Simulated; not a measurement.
# TaO (quartet): one geometry, many settings, part 2 of 2

Gaussian basis; the settings change from run to run.

**6. BCCD on ROHF/def2-SVP**

The input, in.yaml:

```yaml
crystal:
  periodic: [false, false, false]
  atoms:
    - {symbol: Ta, position_ang: [0.000000, 0.000000, 0.000000]}
    - {symbol: O, position_ang: [0.000000, 0.000000, 1.698600]}
basis:
  gaussian: {orbitals: def2-SVP}
magnetization: {spin_polarized: false, initial_magnetization: 3}
hamiltonian: {pseudopotentials: {relativity: scalar}}
correlation: {method: bccd, electrons: valence, diis_vectors: 2}
accuracy: high
output: {forces: true}
```

Started as:

```sh
> dft run in.yaml --threads 1 --pin off --events-out ev --progress --plain --max-ram 2393MiB
```

The log of the run:

```text
Functional definition: HF
  name "HF"
  cite "Fock, Z. Phys. 61, 126 (1930) doi:10.1007/BF01340294"
  parent pbe
  exchange = exact_x
  correlation = 0
879 factors; integrals over basis functions are off by at most 3.4e-9 eV
mean field evaluation 1: about -3563.9465 eV, gradient 5.0e1 eV
mean field evaluation 2: about -3564.0125 eV, gradient 5.0e1 eV
mean field evaluation 4: about -3569.8448 eV, gradient 1.8e0 eV
mean field evaluation 8: about -3569.8819 eV, gradient 2.2e-1 eV
mean field evaluation 16: about -3569.8821 eV, gradient 2.9e-7 eV
mean field evaluation 32: about -3567.1816 eV, gradient 1.5e1 eV
mean field evaluation 64: about -3566.5960 eV, gradient 8.9e-2 eV
mean field evaluation 96: about -3569.8472 eV, gradient 4.5e-1 eV
mean field evaluation 128: about -3569.8662 eV, gradient 5.7e-1 eV
mean field evaluation 160: about -3566.5963 eV, gradient 1.6e-3 eV
mean field evaluation 192: about -3566.3236 eV, gradient 1.1e0 eV
mean field evaluation 224: about -3565.4457 eV, gradient 2.0e0 eV
mean field evaluation 256: about -3566.3459 eV, gradient 5.7e-1 eV
mean field evaluation 288: about -3568.8110 eV, gradient 2.5e-3 eV
mean field evaluation 320: about -3568.0585 eV, gradient 1.2e-1 eV
mean field evaluation 352: about -3561.7830 eV, gradient 1.1e1 eV
mean field evaluation 384: about -3563.7542 eV, gradient 5.3e-1 eV
mean field evaluation 416: about -3564.2932 eV, gradient 2.3e-2 eV
mean field evaluation 448: about -3565.8561 eV, gradient 2.6e-2 eV
mean field evaluation 480: about -3565.3622 eV, gradient 2.7e0 eV
mean field evaluation 512: about -3566.4245 eV, gradient 1.9e0 eV
mean field evaluation 544: about -3565.6933 eV, gradient 7.4e-4 eV
mean field evaluation 576: about -3566.0935 eV, gradient 9.2e0 eV
mean field evaluation 608: about -3565.5496 eV, gradient 1.2e1 eV
mean field evaluation 640: about -3565.8932 eV, gradient 5.7e-3 eV
mean field evaluation 672: about -3565.8932 eV, gradient 5.7e-3 eV
mean field evaluation 704: about -3565.6047 eV, gradient 1.4e-2 eV
mean field evaluation 736: about -3565.6047 eV, gradient 1.4e-2 eV
mean field evaluation 768: about -3564.4864 eV, gradient 8.8e-2 eV
mean field evaluation 800: about -3564.5515 eV, gradient 7.7e-1 eV
mean field evaluation 832: about -3564.4898 eV, gradient 8.2e-4 eV
mean field evaluation 864: about -3565.3541 eV, gradient 3.8e-2 eV
mean field evaluation 896: about -3565.2717 eV, gradient 3.4e0 eV
mean field evaluation 928: about -3564.3045 eV, gradient 3.4e-2 eV
mean field evaluation 960: about -3564.3045 eV, gradient 5.9e-4 eV
mean field evaluation 992: about -3566.5369 eV, gradient 6.7e0 eV
mean field evaluation 1024: about -3568.7910 eV, gradient 1.2e-2 eV
mean field evaluation 1056: about -3568.8110 eV, gradient 3.4e-2 eV
mean field evaluation 1088: about -3568.0586 eV, gradient 5.1e-2 eV
mean field evaluation 1120: about -3566.2122 eV, gradient 5.3e0 eV
mean field evaluation 1152: about -3567.6832 eV, gradient 5.2e0 eV
mean field evaluation 1184: about -3566.5155 eV, gradient 5.5e-4 eV
mean field evaluation 1216: about -3569.8820 eV, gradient 1.1e-1 eV
mean field evaluation 1248: about -3568.7857 eV, gradient 7.9e-1 eV
mean field evaluation 1280: about -3565.3335 eV, gradient 2.7e0 eV
mean field evaluation 1312: about -3565.8918 eV, gradient 1.9e-1 eV
mean field evaluation 1344: about -3565.5607 eV, gradient 2.6e-2 eV
mean field evaluation 1376: about -3564.2290 eV, gradient 2.9e0 eV
mean field evaluation 1408: about -3564.2530 eV, gradient 7.6e-3 eV
mean field evaluation 1440: about -3566.7285 eV, gradient 6.4e0 eV
mean field evaluation 1472: about -3564.7047 eV, gradient 2.5e-2 eV
mean field -3569.88209336 eV, -131.1907471779 hartree, gradient 1.6e-8 eV, S^2 3.750000; 17 other end points of the search recorded, 0 dependent functions left out
mean field evaluation 1504: about -3569.7484 eV, gradient 3.0e0 eV
mean field evaluation 1536: about -3568.9394 eV, gradient 9.7e-1 eV
mean field evaluation 1568: about -3563.9190 eV, gradient 1.2e1 eV
determinant -3569.88209336 eV, -131.1907471779 hartree, with singles and doubles -3580.95405401 eV, -131.5976342272 hartree
determinant -3568.81098848 eV, -131.1513847999 hartree, with singles and doubles -3579.64412815 eV, -131.5494953397 hartree
determinant -3568.79099375 eV, -131.1506500069 hartree, with singles and doubles -3579.64072990 eV, -131.5493704562 hartree
determinant -3568.05868202 eV, -131.1237380473 hartree, with singles and doubles -3578.77714731 eV, -131.5176343812 hartree
determinant -3567.02856293 eV, -131.0858818690 hartree, with singles and doubles -3577.80914585 eV, -131.4820609839 hartree
determinant -3566.59629282 eV, -131.0699962354 hartree, with singles and doubles -3577.42529656 eV, -131.4679547825 hartree
determinant -3566.51546328 eV, -131.0670258044 hartree, with singles and doubles -3577.19099991 eV, -131.4593445394 hartree
determinant -3566.34737306 eV, -131.0608486027 hartree, with singles and doubles -3576.50268843 eV, -131.4340495592 hartree
1 core orbitals not correlated: weight in the atoms' cores, before any rotation towards them, 1.000 or more for the frozen orbitals, at most 0.000 for the correlated occupied ones
reference -3569.88209336 eV, -131.1907471779 hartree; 11, 8 occupied and 34, 37 virtual orbitals, 879 factors
second order -11.48239936 eV of doubles, -0.08647409 eV of singles
cycle   1  -10.91602693 eV  change    1.6e-1 eV  update   4.8e-2
cycle   2  -10.96870142 eV  change   -5.3e-2 eV  update   2.7e-2
cycle   3  -10.99558688 eV  change   -2.7e-2 eV  update   6.7e-3
cycle   4  -10.97618845 eV  change    1.9e-2 eV  update   3.4e-3
cycle   5  -10.98548794 eV  change   -9.3e-3 eV  update   2.7e-3
cycle   6  -10.98301709 eV  change    2.5e-3 eV  update   1.2e-3
cycle   7  -10.98214647 eV  change    8.7e-4 eV  update   6.9e-4
cycle   8  -10.98314415 eV  change   -1.0e-3 eV  update   4.9e-4
cycle   9  -10.98202280 eV  change    1.1e-3 eV  update   2.8e-4
cycle  10  -10.98238527 eV  change   -3.6e-4 eV  update   1.8e-4
cycle  11  -10.98238546 eV  change   -1.9e-7 eV  update   9.3e-5
cycle  12  -10.98227139 eV  change    1.1e-4 eV  update   7.0e-5
cycle  13  -10.98236098 eV  change   -9.0e-5 eV  update   5.0e-5
cycle  14  -10.98229217 eV  change    6.9e-5 eV  update   3.7e-5
cycle  15  -10.98229124 eV  change    9.3e-7 eV  update   2.6e-5
cycle  16  -10.98231063 eV  change   -1.9e-5 eV  update   1.7e-5
cycle  17  -10.98228646 eV  change    2.4e-5 eV  update   1.3e-5
cycle  18  -10.98230000 eV  change   -1.4e-5 eV  update   9.2e-6
cycle  19  -10.98229410 eV  change    5.9e-6 eV  update   6.5e-6
cycle  20  -10.98228962 eV  change    4.5e-6 eV  update   4.4e-6
cycle  21  -10.98229484 eV  change   -5.2e-6 eV  update   3.3e-6
cycle  22  -10.98229048 eV  change    4.4e-6 eV  update   2.4e-6
cycle  23  -10.98229175 eV  change   -1.3e-6 eV  update   1.7e-6
cycle  24  -10.98229186 eV  change   -1.0e-7 eV  update   1.1e-6
cycle  25  -10.98229053 eV  change    1.3e-6 eV  update   8.4e-7
cycle  26  -10.98229145 eV  change   -9.2e-7 eV  update   6.8e-7
cycle  27  -10.98229087 eV  change    5.8e-7 eV  update   4.4e-7
cycle  28  -10.98229079 eV  change    7.6e-8 eV  update   3.3e-7
cycle  29  -10.98229108 eV  change   -2.8e-7 eV  update   2.2e-7
cycle  30  -10.98229073 eV  change    3.4e-7 eV  update   1.7e-7
cycle  31  -10.98229088 eV  change   -1.5e-7 eV  update   1.3e-7
cycle  32  -10.98229090 eV  change   -1.7e-8 eV  update   8.7e-8
cycle  33  -10.98229017 eV  change    7.3e-7 eV  update   1.3e-7
cycle  34  -10.98229029 eV  change   -1.3e-7 eV  update   7.3e-8
cycle  35  -10.98229027 eV  change    2.7e-8 eV  update   4.2e-8
cycle  36  -10.98229021 eV  change    6.1e-8 eV  update   2.4e-8
cycle  37  -10.98229026 eV  change   -4.8e-8 eV  update   1.7e-8
cycle  38  -10.98229023 eV  change    2.3e-8 eV  update   1.3e-8
cycle  39  -10.98229023 eV  change    2.3e-9 eV  update   7.3e-9
cycle  40  -10.98229023 eV  change   -5.5e-9 eV  update   5.4e-9
cycle  41  -10.98229023 eV  change    6.0e-9 eV  update   3.7e-9
cycle  42  -10.98229023 eV  change   -2.8e-9 eV  update   3.0e-9
cycle  43  -10.98229023 eV  change   7.6e-10 eV  update   2.1e-9
the calculation of the forces begins
mean field evaluation 1600: about -3569.8821 eV, gradient 1.6e-8 eV
Total energy: -3580.86438359 eV, -131.5943388998 hartree
Relativity: scalar
Atom 0 at     0.000000     0.000000     0.000000 Å, force    -0.000000    -0.000000    -0.495081 eV/Å
Atom 1 at     0.000000     0.000000     1.698600 Å, force     0.000000     0.000000     0.495081 eV/Å
Dipole moment:    -0.000000    -0.000000    -0.959157 e Å
```

Wall time 18 s (1 thread of AMD EPYC 9R45, shared host); peak memory 0.41 GiB.

From the report: correlation -10.9823 eV; largest double amplitude 0.06.

**7. All runs side by side**

| level | correlated | functions | energy (eV) | time |
| --- | --- | --- | --- | --- |
| MP2 on UHF/def2-SVP | outside noble gas | 46 | -3576.6471 | 0.75 s |
| CCSD/def2-SVP (on PBE orbitals) | valence | 46 | -3579.4843 | 3.8 s |
| BCCD(T)/def2-SVP (on B3LYP orbitals) | outside noble gas | 46 | -3576.7006 | 5.5 s |
| CCSD/def2-SVP (on r2SCAN orbitals) | outside noble gas | 46 | -3576.1382 | 11 s |
| BCCD on ROHF/def2-SVP (relativity set) | valence | 46 | -3580.8644 | 18 s |

**8. What came out**

What follows sums up all 2 parts.

| quantity | value |
| --- | --- |
| runs | 5 |
| quickest | MP2 on UHF/def2-SVP, 0.75 s |
| slowest | BCCD on ROHF/def2-SVP (relativity set), 18 s |

**Reading.** Total energies in different bases, with other cores or another treatment of relativity can't be set against each other. BCCD on ROHF/def2-SVP (relativity set) took 23 times as long as MP2 on UHF/def2-SVP; the jobs differ in more than the method.
